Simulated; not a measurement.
# GeH₃S (doublet): inputs that go wrong at distance Ge1–S2 = 4.171 Å

3 inputs are run for GeH₃S (doublet) as typed; the log has to tell whether the result can be used and what must change.

Method: the settings change from run to run; program: unnamed code, Gaussian basis.

17 further runs of the same task are left out: 2 for a mislabelled method, 11 that didn't finish, 4 set aside as unsound or not needed.

## (1) What is computed

The geometry derives from a PBE0/def2-TZVP stationary point (not a proven minimum). One bond is set to the value named and the two fragments are kept rigid. No spin-orbit coupling is included. The filled d shell of Ge may be among the frozen orbitals whatever the setting's name suggests; the logs give the count.

5 atoms, charge 0, spin multiplicity 2.

Atoms are counted from 1 here; the program's logs count them from 0.

Bond lengths: Ge1–H3 1.550 Å, Ge1–H4 1.545 Å, S2–H5 1.343 Å. Angles: H3–Ge1–H4 110.8°.

## (2) Input 1

in.yaml

```yaml
crystal:
  periodic: [false, false, false]
  atoms:
    - {symbol: Ge, position_ang: [0.059270, 0.042798, 1.270980]}
    - {symbol: S, position_ang: [-0.095878, -0.131129, -2.893503]}
    - {symbol: H, position_ang: [-0.821491, 1.215695, 1.772324]}
    - {symbol: H, position_ang: [-0.514141, -1.313268, 1.740889]}
    - {symbol: H, position_ang: [0.114246, 1.184763, -3.060612]}
basis:
  gaussian: {orbitals: 6-31G}
magnetization: {spin_polarized: false, initial_magnetization: 1}
hamiltonian: {xc: pbe0}
correlation: {method: fic_mrcisd_q, electrons: outside_noble_gas, active_space: {window: {electrons: 3, orbitals: 3}}}
```

Started as:

```
$ dft run in.yaml --threads 1 --pin off --events-out ev --progress --plain --max-ram 2393MiB
```

Log:

```text
Error: invalid value for `correlation.active_space`: it starts from restricted Hartree–Fock orbitals; set hamiltonian.xc: hf without magnetization.spin_polarized
```

Run time: 0.03 s. Hardware: 1 thread of Arm Neoverse V1, shared host.

Diagnosis: The run was refused. An active space is asked on a functional's orbitals. Fix: start from Hartree-Fock.

## (3) Input 2

in.yaml

```yaml
crystal:
  periodic: [false, false, false]
  atoms:
    - {symbol: Ge, position_ang: [0.031366, 0.022649, 0.672603]}
    - {symbol: S, position_ang: [-0.050739, -0.069393, -1.531242]}
    - {symbol: H, position_ang: [-0.434733, 0.643346, 0.937914]}
    - {symbol: H, position_ang: [-0.272083, -0.694981, 0.921278]}
    - {symbol: H, position_ang: [0.060459, 0.626977, -1.619676]}
basis:
  gaussian: {orbitals: cc-pVDZ}
magnetization: {spin_polarized: false, initial_magnetization: 1}
correlation: {method: mp2, electrons: outside_noble_gas}
output: {forces: true}
```

Launched as before.

Log (excerpt; [...] marks lines left out):

```text
Functional definition: HF
  name "HF"
  cite "Fock, Z. Phys. 61, 126 (1930) doi:10.1007/BF01340294"
  parent pbe
[...]
648 factors; integrals over basis functions are off by at most 6.3e-4 eV
[...]
mean field -67283.15029579 eV, -2472.6101672131 hartree, gradient 3.0e-6 eV, S^2 0.750000; 0 other end points of the search recorded, 0 dependent functions left out
[...]
19 core orbitals not correlated: weight in the atoms' cores, before any rotation towards them, 0.988 or more for the frozen orbitals, at most 0.008 for the correlated occupied ones
reference -67283.15029579 eV, -2472.6101672131 hartree; 7, 6 occupied and 34, 35 virtual orbitals, 648 factors
second order -5.94074573 eV of doubles, -0.03215171 eV of singles
[...]
Total energy: -67289.12319323 eV, -2472.8296671454 hartree
Atom 0 at     0.031366     0.022649     0.672603 Å, force    75.650008    10.312589   -51.162486 eV/Å
Atom 1 at    -0.050739    -0.069393    -1.531242 Å, force   -18.396040  -116.365752    14.675799 eV/Å
Atom 2 at    -0.434733     0.643346     0.937914 Å, force   -46.000479    63.904833    26.347542 eV/Å
Atom 3 at    -0.272083    -0.694981     0.921278 Å, force   -29.810508   -74.438217    25.328720 eV/Å
Atom 4 at     0.060459     0.626977    -1.619676 Å, force    18.557019   116.586547   -15.189575 eV/Å
Dipole moment:    -0.056564     0.177099     0.324683 e Å
```

Run time: 2.8 s. Hardware: 1 thread of Arm Neoverse V1, shared host.

What is wrong: The run converged, which proves nothing about the input. The coordinates are scaled by the bohr-ångström factor. The shortest distance is 0.71 Å, against 1.34 Å in the geometry of step 1. Its energy belongs to another geometry. Cure: restore the coordinates in ångström.

## (4) Input 3

in.yaml

```yaml
crystal:
  periodic: [false, false, false]
  atoms:
    - {symbol: Ge, position_ang: [0.059270, 0.042798, 1.270980]}
    - {symbol: S, position_ang: [-0.095878, -0.131129, -2.893503]}
    - {symbol: H, position_ang: [-0.821491, 1.215695, 1.772324]}
    - {symbol: H, position_ang: [-0.514141, -1.313268, 1.740889]}
    - {symbol: H, position_ang: [0.114246, 1.184763, -3.060612]}
basis:
  gaussian: {orbitals: cc-pVDZ}
magnetization: {spin_polarized: false, initial_magnetization: 1}
hamiltonian: {xc: pbe0}
correlation: {method: fic_mrcisd_q, electrons: valence, active_space: {window: {electrons: 3, orbitals: 3}}}
scf: {lower_state_search: off}
```

Launched as before.

Log:

```text
Error: invalid value for `correlation.active_space`: it starts from restricted Hartree–Fock orbitals; set hamiltonian.xc: hf without magnetization.spin_polarized
```

Run time: 0.03 s. Hardware: 1 thread of Arm Neoverse V1, shared host.

**Diagnosis.** The run was refused. An active space is asked on a functional's orbitals. Cure: start from Hartree-Fock.

## (5) Summary

```tsv
input	level	ended	cause	time
1	MRCISD+Q(3,3)/6-31G	refused	an active space is asked on a functional's orbitals	0.03 s
2	MP2 on ROHF/cc-pVDZ	converged	the coordinates are scaled by the bohr-ångström factor	2.8 s
3	MRCISD+Q(3,3)/cc-pVDZ	refused	an active space is asked on a functional's orbitals	0.03 s
```

2 refused, 1 converged. The input that converges on a wrong geometry or spin is the dangerous one: no error points at it, so geometry and ⟨S²⟩ have to be checked.
